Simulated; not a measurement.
# Li3Sb: a line through an energy map

Aim: follow the energy of Li3Sb (Fm-3m, No. 225; 4 atoms in the cell) along one coordinate, equal normal strain along x and y, with the other held at amplitude of mode 4 (183 cm⁻¹) = −0.56 Å.

Computed with an electronic-structure code (DFT LDA, scalar-relativistic, plane waves, PAW, unless a step's input says otherwise).

6 further runs of the same task are left out: 6 set aside as unsound or not needed.

**1. The structure to begin with**

The structure is cubic, space group Fm-3m (No. 225). The conventional cell has a = 6.381 Å, b = 6.381 Å, c = 6.381 Å, α = 90.00°, β = 90.00°, γ = 90.00°. Around Li (site symmetry m-3m) lie 8 Li at 2.76 Å. Li (site symmetry -43m) is surrounded by 4 Li at 2.76 Å and 4 Sb at 2.76 Å. Sb (site symmetry m-3m) has 8 Li at 2.76 Å as nearest neighbours.

Coordinates:

```
Li Sb
1.0
     0.00000    3.19041    3.19041
     3.19041    0.00000    3.19041
     3.19041    3.19041    0.00000
Li Sb
3 1
Direct
  0.50000 0.50000 0.50000
  0.25000 0.25000 0.25000
  0.75000 0.75000 0.75000
  0.00000 0.00000 0.00000
```

It is the result of an earlier relaxation at this level (volume 16.24 Å³/atom; gap on the mesh: 0.78 eV).

**2. Plan of the line**

The energy is mapped over a normal mode and a strain (zone-centre modes of the cell shown) (x along [1 0 0], y along [0 1 0], z along [0 0 1] of the conventional cell).

- amplitude of mode 4 (183 cm⁻¹), largest displacement in the unstrained cell: 11 values from −0.70 to 0.70 Å
- equal normal strain along x and y: 7 values from −4.00 to 4.00 %

Nothing else is relaxed (the pattern is fixed in fractional coordinates). Energies count from the relaxed high-symmetry cell. Points are written as (first, second).

The modes come from a phonon run on the reference cell, made beforehand.

Displacement patterns for an amplitude of 1 (Å):

| atom | x1 | y1 | z1 |
| --- | --- | --- | --- |
| Li1 | 1.000 | 0.000 | 0.000 |
| Li2 | 0.298 | 0.000 | 0.000 |
| Li3 | 0.298 | 0.000 | 0.000 |
| Sb4 | -0.091 | 0.000 | 0.000 |

**3. The run at (−0.56 Å, −4.00 %)**

The input, input.yaml:

```yaml
crystal:
  lattice:
    - [0.0, 3.0627955073, 3.1904119868]
    - [3.0627955073, 0.0, 3.1904119868]
    - [3.0627955073, 3.0627955073, 0.0]
  atoms:
    - { symbol: Li, position: [0.5877629601, 0.4122370399, 0.4122370399] }
    - { symbol: Li, position: [0.2761245789, 0.2238754211, 0.2238754211] }
    - { symbol: Li, position: [0.7761245789, 0.7238754211, 0.7238754211] }
    - { symbol: Sb, position: [-0.0079803227, 0.0079803227, 0.0079803227] }
basis:
  ecutwfc: 520.0
kpoints:
  mp_grid: { grid: [8, 8, 8] }
hamiltonian:
  xc: lda
scf:
  occupations: { method: gaussian, width: 0.05 }
output:
  forces: true
  stress: true
  eigenvalues: true
```

Started as:

```
> dft run input.yaml --threads 1 --pin off --max-ram 2048MiB --backend cpu --events-out ev --progress --plain --runs-dir out
```

Log, cut to the lines that bear on the results:

```text
Warning: RAYON_NUM_THREADS=1 ignored (pool sized by the plan → 1); use --threads N
[...]
Pseudopotentials: kind: paw
Pseudopotential: Li, paw, valence charge 3, recommended cutoff 420 eV (normal), Li.paw
Pseudopotential: Sb, paw, valence charge 15, recommended cutoff 420 eV (normal), Sb.paw
Functional definition: SPW92
[...]
Crystal: 4 atoms, lattice volume = 59.857 Å³
Basis set: ecut = 520 eV, 1583 PW (Γ)
Bands: 16, of which v1, the nominal top of the filled ones, is band 12 counted from 1 (11 counted from 0)
Symmetry: 4 space group operations
Space group: Fmm2 (ITA 42), of the structure as read, at distance tolerance 3.9e-5 Å
k-points: 95 of 512 (time reversal used)
[...]
SCF iter   1: F=—  HF=-6943.166283 eV  |F-HF|=—  |Δ(HF+E_count)|=         —  Δρ=6.96e-3  dr2=9.24e-3  ethr=1.77e-3  ⟨swp⟩=5.4  Hψ=7934  notcnv=0
[...]
SCF iter   6: F=-6943.150493 eV  HF=-6943.150493 eV  |F-HF|=6.64e-11  |Δ(HF+E_count)|=   6.83e-9  Δρ=2.26e-6  dr2=2.07e-9  ethr=4.17e-10  ⟨swp⟩=5.1  Hψ=6261  notcnv=0
[...]
SCF converged after 6 iterations
Free energy (F): -6943.150493 eV
[...]
E sigma→0 (E₀):  -6943.150493 eV
Fermi energy:    7.185734 eV
[...]
--- Forces (eV/Å), atoms counted from 1 ---
  atom   1  Li     1.36856476     0.00000000     0.00000000
  atom   2  Li     0.19048283     0.00000000     0.00000000
  atom   3  Li     0.19048283     0.00000000     0.00000000
  atom   4  Sb    -1.74957033     0.00000000     0.00000000
[...]
--- Stress (GPa, compression-positive) ---
        9.783806       0.000000       0.000000
        0.000000       4.758714       0.000000
        0.000000       0.000000       4.038051
  P = ⅓ Tr σ = 6.1935 GPa (61.935 kbar)
--- Band table (eV; the first three rows and the last of 95) ---
  k-point 0: bands = ["-38.8672", "-38.2025", "-38.1853", "-21.1070", "-21.1013", "-21.0969", "-21.0915", "-21.0852", "-3.1306", "6.6107", "6.8002", "6.8425", "9.3908", "9.4349", "9.8125", "9.9596"]
[...]
```

Run time: 15 s. Hardware: 1 thread of Arm Neoverse V1, shared host; peak memory 0.41 GiB.

That is 0.404 eV from the zero.

**4. Variant: xc_grid 3**

Edit input.yaml of step 3 so:

```diff
@@ -12,2 +12,3 @@
   ecutwfc: 520.0
+  xc_grid: 3
 kpoints:
@@ -20,3 +21,3 @@
   forces: true
+  eigenvalues: true
   stress: true
-  eigenvalues: true
```

Started as:

```
> dft run input.yaml --threads 1 --pin off --max-ram 2048MiB --backend cpu --events-out ev --progress --plain --runs-dir out
```

Log, cut to the lines that bear on the results:

```text
Warning: RAYON_NUM_THREADS=1 ignored (pool sized by the plan → 1); use --threads N
[...]
[... 4 set-up lines as earlier in the session ...]
[...]
Crystal: 4 atoms, lattice volume = 59.857 Å³
Basis set: ecut = 520 eV, 1583 PW (Γ), exchange–correlation on 108×108×108 points (27 copies of the dense FFT grid, shifted against one another)
Bands: 16, of which v1, the nominal top of the filled ones, is band 12 counted from 1 (11 counted from 0)
[... 2 set-up lines as earlier in the session ...]
k-points: 95 of 512 (time reversal used)
[...]
SCF iter   1: F=—  HF=-6943.166283 eV  |F-HF|=—  |Δ(HF+E_count)|=         —  Δρ=6.96e-3  dr2=9.24e-3  ethr=1.77e-3  ⟨swp⟩=5.4  Hψ=7934  notcnv=0
[...]
SCF iter   6: F=-6943.150493 eV  HF=-6943.150493 eV  |F-HF|=6.46e-11  |Δ(HF+E_count)|=   6.88e-9  Δρ=2.26e-6  dr2=2.07e-9  ethr=4.17e-10  ⟨swp⟩=5.1  Hψ=6261  notcnv=0
[...]
SCF converged after 6 iterations
Free energy (F): -6943.150493 eV
[...]
E sigma→0 (E₀):  -6943.150493 eV
Fermi energy:    7.185734 eV
[...]
--- Forces (eV/Å), atoms counted from 1 ---
  atom   1  Li     1.36856473     0.00000000     0.00000000
  atom   2  Li     0.19048283     0.00000000     0.00000000
  atom   3  Li     0.19048283    -0.00000000     0.00000000
  atom   4  Sb    -1.74957035     0.00000000     0.00000000
[...]
--- Stress (GPa, compression-positive) ---
        9.783806       0.000000       0.000000
        0.000000       4.758714       0.000000
        0.000000       0.000000       4.038052
  P = ⅓ Tr σ = 6.1935 GPa (61.935 kbar)
--- Band table (eV; the first three rows and the last of 95) ---
  k-point 0: bands = ["-38.8672", "-38.2025", "-38.1853", "-21.1070", "-21.1013", "-21.0969", "-21.0915", "-21.0852", "-3.1306", "6.6107", "6.8002", "6.8425", "9.3908", "9.4349", "9.8125", "9.9596"]
[...]
```

Wall time 14 s (1 thread of Arm Neoverse V1, shared host); peak memory 0.43 GiB.

| run | ending | energy change | pressure (GPa) | gap (eV) | force (eV/Å) | cycles | time |
| --- | --- | --- | --- | --- | --- | --- | --- |
| step 3 | converged | 0 | 6.2 | 0.69 | 1.75 | 6 | 15 s |
| variant | converged | 0.0 meV/atom | 6.2 | 0.69 | 1.75 | 6 | 14 s |

Changing the numerical grids leaves the energy as it was (0.0 meV/atom).

**5. The run at (−0.56 Å, −2.67 %)**

Edit input.yaml of step 3 so:

```diff
@@ -2,5 +2,5 @@
   lattice:
-    - [0.0, 3.0627955073, 3.1904119868]
-    - [3.0627955073, 0.0, 3.1904119868]
-    - [3.0627955073, 3.0627955073, 0.0]
+    - [0.0, 3.1052279868, 3.1904119868]
+    - [3.1052279868, 0.0, 3.1904119868]
+    - [3.1052279868, 3.1052279868, 0.0]
   atoms:
```

Started as:

```
> dft run input.yaml --threads 1 --pin off --max-ram 2048MiB --backend cpu --events-out ev --progress --plain --runs-dir out
```

Log, cut to the lines that bear on the results:

```text
[...]
SCF converged after 6 iterations
Free energy (F): -6943.216866 eV
[...]
E sigma→0 (E₀):  -6943.216866 eV
Fermi energy:    6.912392 eV
[...]
--- Forces (eV/Å), atoms counted from 1 ---
  atom   1  Li     1.23150633     0.00000000     0.00000000
  atom   2  Li     0.17253670     0.00000000     0.00000000
  atom   3  Li     0.17253670     0.00000000     0.00000000
  atom   4  Sb    -1.57661392     0.00000000     0.00000000
[...]
--- Stress (GPa, compression-positive) ---
        7.623514       0.000000       0.000000
        0.000000       3.382083       0.000000
        0.000000       0.000000       2.946114
  P = ⅓ Tr σ = 4.6506 GPa (46.506 kbar)
--- Band table (eV; the first three rows and the last of 95) ---
  k-point 0: bands = ["-39.1623", "-38.4897", "-38.4744", "-21.3544", "-21.3480", "-21.3451", "-21.3387", "-21.3343", "-3.3023", "6.3334", "6.5334", "6.5565", "9.1204", "9.1511", "9.5096", "9.5479"]
[...]
```

Wall time 14 s (1 thread of Arm Neoverse V1, shared host); peak memory 0.42 GiB.

Energy on the map's scale: 0.338 eV.

**6. The same system, input altered**

Edit input.yaml of step 5 so:

```diff
@@ -17,6 +17,8 @@
 scf:
-  occupations: { method: gaussian, width: 0.05 }
+  occupations: { method: methfessel_paxton, width: 0.025 }
+  mixing: { preconditioner: ldos }
+  convergence: { dr2_threshold: 0.0001 }
 output:
   forces: true
+  eigenvalues: true
   stress: true
-  eigenvalues: true
```

Started as:

```
> dft run input.yaml --threads 1 --pin off --max-ram 2048MiB --backend cpu --events-out ev --progress --plain --runs-dir out
```

Log, cut to the lines that bear on the results:

```text
Warning: scf.convergence.dr2_threshold = 1e-4 eV is looser than this run's default, which is 1e-7 eV or tighter. The error in the forces grows as the threshold's square root, so leave the key out unless less accurate forces are enough
Warning: output.stress: scf.convergence.dr2_threshold = 1e-4 eV is looser than the 4e-10 eV advised for a printed stress (1e-10 eV for each atom of the cell: 4). What an SCF threshold leaves in a stress goes as its square root, and in the free energy as the threshold itself, and one [...]
Warning: RAYON_NUM_THREADS=1 ignored (pool sized by the plan → 1); use --threads N
[...]
[... 4 set-up lines as earlier in the session ...]
[...]
Crystal: 4 atoms, lattice volume = 61.527 Å³
Basis set: ecut = 520 eV, 1663 PW (Γ)
Bands: 16, of which v1, the nominal top of the filled ones, is band 12 counted from 1 (11 counted from 0)
[... 2 set-up lines as earlier in the session ...]
[...]
Stability not checked: this state was not tested for a lower state beside it, because cold or Methfessel-Paxton smearing, or corrected tetrahedra, fill the levels in a way that the test cannot read (fill_not_monotonic; see scf.lower_state_search)
Free energy (F): -6943.216860 eV
[...]
E sigma→0 (E₀):  -6943.216860 eV
Fermi energy:    6.911759 eV
Step filling:    the computed levels leave a gap of 0.7133 eV = 28.5 smearing widths at the electron count; against every level under it full and every level over it empty, smearing changes F+E_penalty+E_count by +1.14e-90 meV and its σ→0 estimate by -1.16e-88 meV
[...]
--- Forces (eV/Å), atoms counted from 1 ---
  atom   1  Li     1.22992571     0.00000000     0.00000000
  atom   2  Li     0.17190149     0.00000000     0.00000000
  atom   3  Li     0.17190149    -0.00000000     0.00000000
  atom   4  Sb    -1.57917722     0.00000000     0.00000000
[...]
--- Stress (GPa, compression-positive) ---
        7.620305       0.000000       0.000000
        0.000000       3.382337       0.000000
        0.000000       0.000000       2.946385
  P = ⅓ Tr σ = 4.6497 GPa (46.497 kbar)
--- Band table (eV; the first three rows and the last of 95) ---
  k-point 0: bands = ["-39.1611", "-38.4886", "-38.4733", "-21.3597", "-21.3533", "-21.3504", "-21.3440", "-21.3395", "-3.3039", "6.3318", "6.5319", "6.5551", "9.1203", "9.1510", "9.5094", "9.5480"]
[...]
```

It took 14 s on 1 thread of Arm Neoverse V1, shared host; peak memory 0.41 GiB.

**7. Can this result be trusted?**

The run converged and reported no error, with warnings (force scf threshold loose, published levels not confirmed, stress scf threshold loose). Its log warns: «scf.convergence.dr2_threshold = 1e-4 eV is looser than this run's default, which is 1e-7 eV or tighter. The error in the forces grows as the threshold's square root ...»

The suspect setting: scf.convergence.dr2_threshold is 0.0001. The threshold is looser than the default, so the loop may stop short of self-consistency.

To undo it: delete scf.convergence.dr2_threshold (the default then holds).

| run | ending | energy change | pressure (GPa) | gap (eV) | force (eV/Å) | cycles | time |
| --- | --- | --- | --- | --- | --- | --- | --- |
| step 5 | converged | 0 | 4.7 | 0.71 | 1.58 | 6 | 14 s |
| altered | converged | 0.0 meV/atom (σ→0) | 4.6 | 0.71 | 1.58 | 4 | 14 s |

Changing the smearing, mixing and convergence setting hardly moves the energy: 0.0 meV/atom. Cost: 4 SCF cycles against 6.

**8. Point (−0.56 Å, −1.33 %)**

Edit input.yaml of step 5 so:

```diff
@@ -2,5 +2,5 @@
   lattice:
-    - [0.0, 3.1052279868, 3.1904119868]
-    - [3.1052279868, 0.0, 3.1904119868]
-    - [3.1052279868, 3.1052279868, 0.0]
+    - [0.0, 3.1479795074, 3.1904119868]
+    - [3.1479795074, 0.0, 3.1904119868]
+    - [3.1479795074, 3.1479795074, 0.0]
   atoms:
```

Started as:

```
> dft run input.yaml --threads 1 --pin off --max-ram 2048MiB --backend cpu --events-out ev --progress --plain --runs-dir out
```

Log, cut to the lines that bear on the results:

```text
[...]
SCF converged after 6 iterations
Free energy (F): -6943.266841 eV
[...]
E sigma→0 (E₀):  -6943.266841 eV
Fermi energy:    6.648751 eV
[...]
--- Forces (eV/Å), atoms counted from 1 ---
  atom   1  Li     1.10623118     0.00000000     0.00000000
  atom   2  Li     0.15425242     0.00000000     0.00000000
  atom   3  Li     0.15425242    -0.00000000     0.00000000
  atom   4  Sb    -1.41476326     0.00000000     0.00000000
[...]
--- Stress (GPa, compression-positive) ---
        5.686732       0.000000       0.000000
        0.000000       2.153614       0.000000
        0.000000       0.000000       1.956721
  P = ⅓ Tr σ = 3.2657 GPa (32.657 kbar)
--- Band table (eV; the first three rows and the last of 95) ---
  k-point 0: bands = ["-39.4496", "-38.7715", "-38.7577", "-21.5945", "-21.5875", "-21.5862", "-21.5788", "-21.5759", "-3.4676", "6.0667", "6.2714", "6.2807", "8.8610", "8.8769", "9.0735", "9.2934"]
[...]
```

Run time: 15 s. Hardware: 1 thread of Arm Neoverse V1, shared host; peak memory 0.42 GiB.

On the map this point reads 0.288 eV.

(Continued in part 2 of 2.)
